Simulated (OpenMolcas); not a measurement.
**Ag⁴⁺ among point charges: CASSCF and CASPT2 levels and susceptibility**

How does a field of 6 point charges split the states of Ag⁴⁺, and what χT follows?

The numbers are computed with OpenMolcas 26.06 (state-averaged CASSCF and CASPT2, spin-orbit coupling by RASSI with atomic mean-field integrals), except any that are marked as measured or tabulated.

## Step 1: Starting point

```
Species                           : Ag⁴⁺ (silver, Z = 47, 43 electrons)
Basis                             : ANO-RCC-VTZP [7s6p4d2f1g], 68 functions
Scalar Hamiltonian                : DKH2, point nucleus
Inactive shells                   : 1s 2s 2p 3s 3p 3d 4s 4p
Active space                      : 7 electrons in 5 orbitals (4d)
Some configurations of this space : 4d⁷
Orbitals                          : optimised for each spin and parity, averaged over all roots
```

The outer shells:

4d7
```
4d [↑↓][↑↓][↑ ][↑ ][↑ ]
```

The ion sits among 6 point charges of -1.7 e arranged as an octahedron (Oh), 2.21 Å from the ion.

The work runs as a chain of OpenMolcas steps in one folder; each step below is one input file. Labels, J, g values, rates, χT and fits are worked out afterwards by a script from the matrices that RASSI stores. The input lists half of the charges; inversion (Group=XYZ) makes the rest.

## Step 2: One- and two-electron integrals

a.inp reads:

```
&GATEWAY
Coord
1

Ag 0.0 0.0 0.0
Basis=ANO-RCC-VTZP
Group=XYZ
NoMove
AngMom=0.0 0.0 0.0
AMFI
XField
3 Angstrom 0
2.210000 0.000000 0.000000 -1.700000
0.000000 2.210000 0.000000 -1.700000
0.000000 0.000000 2.210000 -1.700000
&SEWARD
```

The run is started by

```
$ OMP_NUM_THREADS=1 MOLCAS_MEM=1689 MOLCAS_PROJECT=a pymolcas a.inp > a.log
```

Log:

```text
Basis set label: AG.ANO-RCC...7S6P4D2F1G.

      Electronic valence basis set:
      ------------------
      Associated Effective Charge  47.000000 au
      Associated Actual Charge     47.000000 au
      Nuclear Model: Point charge

      Shell  nPrim  nBasis  Cartesian Spherical Contaminant
         s      21       7        X
         p      18       6        X
         d      13       4                 X
         f       6       2                 X
         g       4       1                 X
                  Relativistic Douglas-Kroll-Hess integrals:
                    - DKH order of Hamiltonian: 2
                    - DKH order of Properties : 0
                  Atomic mean-field integrals
```

## Step 3: CASSCF: quartets of even parity, 10 roots

a.inp reads:

```
&RASSCF
FileOrb=start.orb
Symmetry=1
Spin=4
nActEl=7 0 0
Inactive=9 9
Ras2=5 0
CIRoot=10 10 1
SDav=10
CIMx=300
Iter=120 100
PrWF=0.3
OrbListing=Nothing
MaxOrb=0
>>> COPY $Project.JobIph JOB001
```

The run is started by

```
$ OMP_NUM_THREADS=1 MOLCAS_MEM=1689 MOLCAS_PROJECT=a pymolcas a.inp > a.log
```

start.orb holds the contracted functions of the basis, ordered by shell, or the orbitals of the step before.

Log:

```text
Wave function specifications:
      -----------------------------

      Number of closed shell electrons          36
      Number of electrons in active shells       7
      Max number of holes in RAS1 space          0
      Max nr of electrons in RAS3 space          0
      Number of inactive orbitals               18
      Number of active orbitals                  5
      Number of secondary orbitals              45
      Spin quantum number                      1.5
      State symmetry                             1
Orbital specifications:
      -----------------------

      Symmetry species                           1   2
                                                ag  au
      Frozen orbitals                            0   0
      Inactive orbitals                          9   9
      Active orbitals                            5   0
      RAS1 orbitals                              0   0
      RAS2 orbitals                              5   0
      RAS3 orbitals                              0   0
      Secondary orbitals                        22  23
      Deleted orbitals                           0   0
      Number of basis functions                 36  32
      Number of CSFs                            10
      Number of root(s) required                10
      Iter CI   SX   CI       RASSCF       Energy    max ROT     max BLB   max BLB  Level Ln srch  Step   QN
          iter iter root      energy       change     param      element    value   shift minimum  type update
 Nr of preliminary CI iterations:   1
      Total energies have been shifted. Add                -5000.00 au
        1   1    9    0  -317.07089520    0.00E+00   1.73E-01*  14  22 1  6.61E-01*  0.00   0.00    SX    NO
        2   1   10    0  -317.62552678   -5.55E-01* -2.83E-02    7  13 2  2.05E-01*  0.00   0.00    SX    NO
        3   1    9    0  -317.66185133   -3.63E-02*  1.61E-02    8  27 1  5.67E-02*  0.00   0.00    SX    NO
        4   1    9    0  -317.66603715   -4.19E-03*  6.95E-03    7  13 2  3.12E-02*  0.00   0.00    SX    NO
        5   1    8    0  -317.66690711   -8.70E-04*  2.26E-03    7  13 2 -1.38E-02*  0.00   0.68    QN   YES
        6   1    6    0  -317.66714911   -2.42E-04*  3.63E-05    8  27 1  1.58E-04*  0.00   1.01    QN   YES
        7   1    4    0  -317.66714915   -4.14E-08*  1.55E-06    9  17 1 -1.34E-05   0.00   1.02    QN   YES
        8   1    3    0  -317.66714915   -1.16E-10   1.80E-07    9  17 1 -1.99E-06   0.00   1.18    QN   YES
      Convergence after  8 iterations
        9   1    3    0  -317.66714915   -1.00E-11   1.80E-07    9  18 2  4.24E-08   0.00   1.18    QN   YES
      Natural orbitals and occupation numbers for root  1
      sym 1:   1.847594   1.152406   1.152406   1.847594   1.000000
      Natural orbitals and occupation numbers for root  2
      sym 1:   1.000000   1.902795   1.097205   1.902795   1.097205
      Natural orbitals and occupation numbers for root  3
      sym 1:   1.000000   1.900553   1.099447   1.900553   1.099447
::    RASSCF root number  1 Total energy:  -5317.69680455
::    RASSCF root number  2 Total energy:  -5317.69680455
::    RASSCF root number  3 Total energy:  -5317.69680455
::    RASSCF root number  4 Total energy:  -5317.68728356
::    RASSCF root number  5 Total energy:  -5317.68728356
::    RASSCF root number  6 Total energy:  -5317.68728356
::    RASSCF root number  7 Total energy:  -5317.67564281
::    RASSCF root number  8 Total energy:  -5317.61452813
::    RASSCF root number  9 Total energy:  -5317.61452813
::    RASSCF root number 10 Total energy:  -5317.61452813
```

## Step 4: CASSCF: doublets of even parity, 40 roots

a.inp reads:

```
&RASSCF
FileOrb=start.orb
Symmetry=1
Spin=2
nActEl=7 0 0
Inactive=9 9
Ras2=5 0
CIRoot=40 40 1
SDav=40
CIMx=300
Iter=120 100
PrWF=0.3
OrbListing=Nothing
MaxOrb=0
>>> COPY $Project.JobIph JOB002
```

Log:

```text
Wave function specifications:
      -----------------------------

      Number of closed shell electrons          36
      Number of electrons in active shells       7
      Max number of holes in RAS1 space          0
      Max nr of electrons in RAS3 space          0
      Number of inactive orbitals               18
      Number of active orbitals                  5
      Number of secondary orbitals              45
      Spin quantum number                      0.5
      State symmetry                             1
Orbital specifications:
      -----------------------

      Symmetry species                           1   2
                                                ag  au
      Frozen orbitals                            0   0
      Inactive orbitals                          9   9
      Active orbitals                            5   0
      RAS1 orbitals                              0   0
      RAS2 orbitals                              5   0
      RAS3 orbitals                              0   0
      Secondary orbitals                        22  23
      Deleted orbitals                           0   0
      Number of basis functions                 36  32
      Number of CSFs                            40
      Number of root(s) required                40
      Iter CI   SX   CI       RASSCF       Energy    max ROT     max BLB   max BLB  Level Ln srch  Step   QN
          iter iter root      energy       change     param      element    value   shift minimum  type update
 Nr of preliminary CI iterations:   1
      Total energies have been shifted. Add                -5000.00 au
        1   1    7    0  -317.55241104    0.00E+00  -3.74E-03   13  21 1 -9.11E-03*  0.00   0.00    SX    NO
        2   1    8    0  -317.55258975   -1.79E-04*  5.90E-04    9  13 2 -4.13E-03*  0.00   0.00    SX    NO
        3   1    7    0  -317.55259997   -1.02E-05*  3.42E-04    9  13 2  1.31E-03*  0.00   0.00    SX    NO
        4   1    7    0  -317.55260201   -2.04E-06*  1.49E-04    9  13 2 -6.99E-04*  0.00   0.00    SX    NO
        5   1    6    0  -317.55260246   -4.49E-07*  4.87E-05    9  13 2  3.17E-04*  0.00   0.68    QN   YES
        6   1    3    0  -317.55260259   -1.27E-07*  1.63E-07    9  17 1  1.39E-06   0.00   1.00    QN   YES
        7   1    2    0  -317.55260259   -1.64E-11  -3.57E-08    9  13 2 -1.82E-07   0.00   1.00    QN   YES
      Convergence after  7 iterations
        8   1    2    0  -317.55260259    1.82E-12  -3.57E-08    9  16 2 -4.56E-08   0.00   1.00    QN   YES
      Natural orbitals and occupation numbers for root  1
      sym 1:   1.132469   1.754186   0.499187   1.830097   1.784063
      Natural orbitals and occupation numbers for root  2
      sym 1:   0.499187   1.824711   1.132469   1.748800   1.794834
      Natural orbitals and occupation numbers for root  3
      sym 1:   1.301865   1.467311   1.104084   1.622566   1.504174
::    RASSCF root number  1 Total energy:  -5317.61603395
::    RASSCF root number  2 Total energy:  -5317.61603395
::    RASSCF root number  3 Total energy:  -5317.61157400
::    RASSCF root number  4 Total energy:  -5317.61157400
::    RASSCF root number  5 Total energy:  -5317.61157400
::    RASSCF root number  6 Total energy:  -5317.61076195
::    RASSCF root number  7 Total energy:  -5317.61076195
::    RASSCF root number  8 Total energy:  -5317.61076195
::    RASSCF root number  9 Total energy:  -5317.60674444
::    RASSCF root number 10 Total energy:  -5317.58840120
::    RASSCF root number 11 Total energy:  -5317.58840120
::    RASSCF root number 12 Total energy:  -5317.58840120
::    RASSCF root number 13 Total energy:  -5317.58522642
::    RASSCF root number 14 Total energy:  -5317.58522642
::    RASSCF root number 15 Total energy:  -5317.58522642
::    RASSCF root number 16 Total energy:  -5317.58405319
::    RASSCF root number 17 Total energy:  -5317.58405319
::    RASSCF root number 18 Total energy:  -5317.58405319
::    RASSCF root number 19 Total energy:  -5317.58186102
::    RASSCF root number 20 Total energy:  -5317.58186102
::    RASSCF root number 21 Total energy:  -5317.57560365
::    RASSCF root number 22 Total energy:  -5317.57560365
::    RASSCF root number 23 Total energy:  -5317.57560365
::    RASSCF root number 24 Total energy:  -5317.57190186
::    RASSCF root number 25 Total energy:  -5317.57190186
::    RASSCF root number 26 Total energy:  -5317.57035500
::    RASSCF root number 27 Total energy:  -5317.57035500
::    RASSCF root number 28 Total energy:  -5317.57035500
::    RASSCF root number 29 Total energy:  -5317.50943468
::    RASSCF root number 30 Total energy:  -5317.50943468
```

## Step 5: RASSI: spin-orbit coupling between the states

a.inp reads:

```
&RASSI
NrOfJobIphs=2 10 40
1 2 3 4 5 6 7 8 9 10
1 2 3 4 5 6 7 8 9 10 11 12 13 14 15 16 17 18 19 20 21 22 23 24 25 26 27
28 29 30 31 32 33 34 35 36 37 38 39 40
IphNames
JOB001
JOB002
EJob
SpinOrbit
DIPRint=1.0
SOCoupling=1000.0
Subsets=2
Property=9
'ANGMOM' 1 'ANGMOM' 2 'ANGMOM' 3 'MLTPL  1' 1 'MLTPL  1' 2 'MLTPL  1' 3
'AMFI' 1 'AMFI' 2 'AMFI' 3
SOProperty=3
'ANGMOM' 1 'ANGMOM' 2 'ANGMOM' 3
```

Log:

```text
SPIN-FREE ENERGIES:
  (Shifted by EMIN (a.u.) =      -5317.6968045530)

 SF State       Relative EMIN(au)   Rel lowest level(eV)    D:o, cm**(-1)      L_eff

     1             0.0000000000        0.0000000000              0.0000         3.0
     2             0.0000000000        0.0000000000              0.0000         3.0
     3             0.0000000000        0.0000000000              0.0000         3.0
     4             0.0095209940        0.2590794462           2089.6167         3.0
     5             0.0095209940        0.2590794462           2089.6167         3.0
     6             0.0095209940        0.2590794462           2089.6167         3.0
     7             0.0211617395        0.5758402670           4644.4650         3.0
    11             0.0807706041        2.1978801049          17727.0986         4.0
    12             0.0807706041        2.1978801049          17727.0986         4.0
    10             0.0822764268        2.2388556277          18057.5884         1.0
     8             0.0822764268        2.2388556277          18057.5884         1.0
     9             0.0822764268        2.2388556277          18057.5884         1.0
    13             0.0852305556        2.3192415696          18705.9448         4.0
    14             0.0852305556        2.3192415696          18705.9448         4.0
    15             0.0852305556        2.3192415696          18705.9448         4.0
    16             0.0860426008        2.3413384443          18884.1681         4.1
    17             0.0860426008        2.3413384443          18884.1681         4.1
    18             0.0860426008        2.3413384443          18884.1681         4.1
    19             0.0900601177        2.4506606495          19765.9111         4.0
    20             0.1084033513        2.9498054633          23791.7856         2.9
    21             0.1084033513        2.9498054633          23791.7856         2.9
    22             0.1084033513        2.9498054633          23791.7856         2.9
    23             0.1115781301        3.0361955949          24488.5690         4.9
    24             0.1115781301        3.0361955949          24488.5690         4.9
    25             0.1115781301        3.0361955949          24488.5690         4.9
    26             0.1127513599        3.0681208037          24746.0631         4.7
    27             0.1127513599        3.0681208037          24746.0631         4.7
    28             0.1127513599        3.0681208037          24746.0631         4.7
    29             0.1149435373        3.1277729894          25227.1905         4.9
    30             0.1149435373        3.1277729894          25227.1905         4.9
    31             0.1212009055        3.2980446529          26600.5241         4.1
    32             0.1212009055        3.2980446529          26600.5241         4.1
    33             0.1212009055        3.2980446529          26600.5241         4.1
    34             0.1249026939        3.3987754478          27412.9727         2.2
    35             0.1249026939        3.3987754478          27412.9727         2.2
    36             0.1264495566        3.4408677244          27752.4698         2.6
    37             0.1264495566        3.4408677244          27752.4698         2.6
    38             0.1264495566        3.4408677244          27752.4698         2.6
    39             0.1873698780        5.0985941208          41122.9349         3.0
    40             0.1873698780        5.0985941208          41122.9349         3.0
Eigenvalues of complex Hamiltonian:
   -----------------------------------
  (Shifted by EMIN (a.u.) =      -5317.6968045530)

 SO State       Relative EMIN(au)   Rel lowest level(eV)    D:o, cm**(-1)     J-value

     1            -0.0152138287        0.0000000000              0.0000         3.6
     2            -0.0152138287        0.0000000000              0.0000         3.6
     3            -0.0127249926        0.0677246810            546.2364         3.6
     4            -0.0127249926        0.0677246810            546.2364         3.5
     5            -0.0127249926        0.0677246810            546.2364         3.6
     6            -0.0127249926        0.0677246810            546.2364         3.5
     7            -0.0075701118        0.2079961321           1677.6019         3.7
     8            -0.0075701118        0.2079961321           1677.6019         3.3
     9            -0.0075701118        0.2079961321           1677.6019         3.2
    10            -0.0075701118        0.2079961321           1677.6019         3.6
    11             0.0032066721        0.5012473620           4042.8326         2.6
    12             0.0032066721        0.5012473620           4042.8326         2.6
    13             0.0070002403        0.6044756121           4875.4246         2.9
    14             0.0070002403        0.6044756121           4875.4246         2.5
    15             0.0070002403        0.6044756121           4875.4246         3.0
    16             0.0070002403        0.6044756121           4875.4246         2.7
    17             0.0077367927        0.6245182229           5037.0792         2.8
    18             0.0077367927        0.6245182229           5037.0792         2.8
    19             0.0146595039        0.8128947911           6556.4387         2.1
    20             0.0146595039        0.8128947911           6556.4387         2.1
    21             0.0159599580        0.8482819499           6841.8553         1.8
    22             0.0159599580        0.8482819499           6841.8553         1.7
    23             0.0159599580        0.8482819499           6841.8553         1.9
    24             0.0159599580        0.8482819499           6841.8553         2.0
    25             0.0275419689        1.1634445236           9383.8129         1.9
    26             0.0275419689        1.1634445236           9383.8129         1.4
    27             0.0275419689        1.1634445236           9383.8129         1.4
    28             0.0275419689        1.1634445236           9383.8129         1.9
    29             0.0726673382        2.3913683773          19287.6867         3.1
    30             0.0726673382        2.3913683773          19287.6867         3.1
    31             0.0726673382        2.3913683773          19287.6867         3.4
    32             0.0726673382        2.3913683773          19287.6867         3.4
    33             0.0740489288        2.4289633709          19590.9108         1.4
    34             0.0740489288        2.4289633709          19590.9108         1.4
    35             0.0740489288        2.4289633709          19590.9108         1.7
    36             0.0740489288        2.4289633709          19590.9108         1.7
    37             0.0755228535        2.4690709077          19914.3999         2.0
    38             0.0755228535        2.4690709077          19914.3999         2.0
    39             0.0761485474        2.4860969038          20051.7238         2.1
    40             0.0761485474        2.4860969038          20051.7238         2.1
    41             0.0761485474        2.4860969038          20051.7238         2.6
Weights of the five most important spin-orbit-free states for each spin-orbit state.

 SO State  Total energy (au)           Spin-free states, spin, and weights
 -------------------------------------------------------------------------------------------------------
    1        -0.015214       3 1.5  0.3035    2 1.5  0.3035    1 1.5  0.3035    5 1.5  0.0224    4 1.5  0.0224
    2        -0.015214       2 1.5  0.3035    3 1.5  0.3035    1 1.5  0.3035    5 1.5  0.0224    6 1.5  0.0224
    3        -0.012725       3 1.5  0.3656    1 1.5  0.1939    2 1.5  0.1353    4 1.5  0.1165    5 1.5  0.0961
    4        -0.012725       1 1.5  0.2922    2 1.5  0.2593    3 1.5  0.1433    6 1.5  0.1347    5 1.5  0.0907
    5        -0.012725       3 1.5  0.3111    2 1.5  0.2091    1 1.5  0.1746    4 1.5  0.1383    5 1.5  0.0916
    6        -0.012725       2 1.5  0.3228    1 1.5  0.2656    6 1.5  0.1216    3 1.5  0.1064    5 1.5  0.0941
    7        -0.007570       6 1.5  0.1723    1 1.5  0.1508    3 1.5  0.1480    4 1.5  0.1473    2 1.5  0.1462
    8        -0.007570       5 1.5  0.1763    2 1.5  0.1496    1 1.5  0.1493    3 1.5  0.1462    6 1.5  0.1441
    9        -0.007570       5 1.5  0.1636    2 1.5  0.1505    3 1.5  0.1487    1 1.5  0.1458    4 1.5  0.1442
   10        -0.007570       4 1.5  0.1747    3 1.5  0.1505    1 1.5  0.1474    2 1.5  0.1471    6 1.5  0.1373
   11         0.003207       2 1.5  0.2583    1 1.5  0.2583    3 1.5  0.2583    6 1.5  0.0726    4 1.5  0.0726
   12         0.003207       2 1.5  0.2583    1 1.5  0.2583    3 1.5  0.2583    6 1.5  0.0726    4 1.5  0.0726
```

These steps took 9.3 s in all on 1 thread, shared host.

States without spin-orbit coupling:

| state | degeneracy | E (cm-1) | free-ion L (%) |
| --- | --- | --- | --- |
| 4T1 | 3 | 0 | F (100) |
| 4T2 | 3 | 2090 | F (100) |
| 4A2 | 1 | 4644 | F (100) |
| 2E | 2 | 17727 | G (80) |
| 4T1 | 3 | 18058 | P (100) |
| 2T2 | 3 | 18706 | G (97) |
| 2T1 | 3 | 18884 | G (90) |
| 2A1 | 1 | 19766 | G (100) |
| 2T1 | 3 | 23792 | P (67) |
| 2T1 | 3 | 24489 | H (94) |
| 2T2 | 3 | 24746 | H (87) |
| 2E | 2 | 25227 | H (87) |
| 2T1 | 3 | 26601 | H (64) |
| 2E | 2 | 27413 | D (93) |
| 2T2 | 3 | 27752 | D (87) |
| 2T1 | 3 | 41123 | F (99) |
| 2T2 | 3 | 41136 | F (99) |
| 2A2 | 1 | 41545 | F (100) |
| 2T2 | 3 | 64424 | D (99) |
| 2E | 2 | 64473 | D (100) |

With spin-orbit coupling:

```
E (cm-1)  Degeneracy  Label  2S+1               g
     0.0           2     Γ6     4  4.99 4.99 4.99
   546.2           4     Γ8     4                
    1678           4     Γ8     4                
    4043           2     Γ7     4  1.72 1.72 1.72
    4875           4     Γ8     4                
    5037           2     Γ6     4  3.00 3.00 3.00
    6556           2     Γ7     4  0.26 0.26 0.26
    6842           4     Γ8     4                
    9384           4     Γ8     4                
   19288           4     Γ8     2                
   19591           4     Γ8     4                
   19914           2     Γ7     4  2.63 2.63 2.63
   20052           4     Γ8     4                
   20438           4     Γ8     2                
   21327           2     Γ6     2  3.73 3.73 3.73
   22187           2     Γ6     4  2.49 2.49 2.49
   23279           4     Γ8     2                
   23532           2     Γ7     2  2.34 2.34 2.34
   23852           2     Γ6     2  2.13 2.13 2.13
   26539           4     Γ8     2                
   26936           2     Γ6     2  3.63 3.63 3.63
   26958           4     Γ8     2                
   27160           2     Γ7     2  3.57 3.57 3.57
   28434           4     Γ8     2
```

Principal g values are given for doublets only; a zero marks a field direction without first-order Zeeman splitting.

Powder χT (cm³ K/mol): 2.35 at 2 K, 2.37 at 5 K, 2.41 at 10 K, 2.49 at 20 K, 2.72 at 50 K, 3.11 at 100 K, 3.48 at 150 K, 3.81 at 200 K, 4.08 at 250 K, 4.28 at 300 K.

A ligand-field fit to the states below 45000 cm-1 gives 10Dq = 2460 cm-1, B = 1092 cm-1 and C = 4453 cm-1 (C/B = 4.08), with a deviation of 43 cm-1.

[end of part 1 of 2]
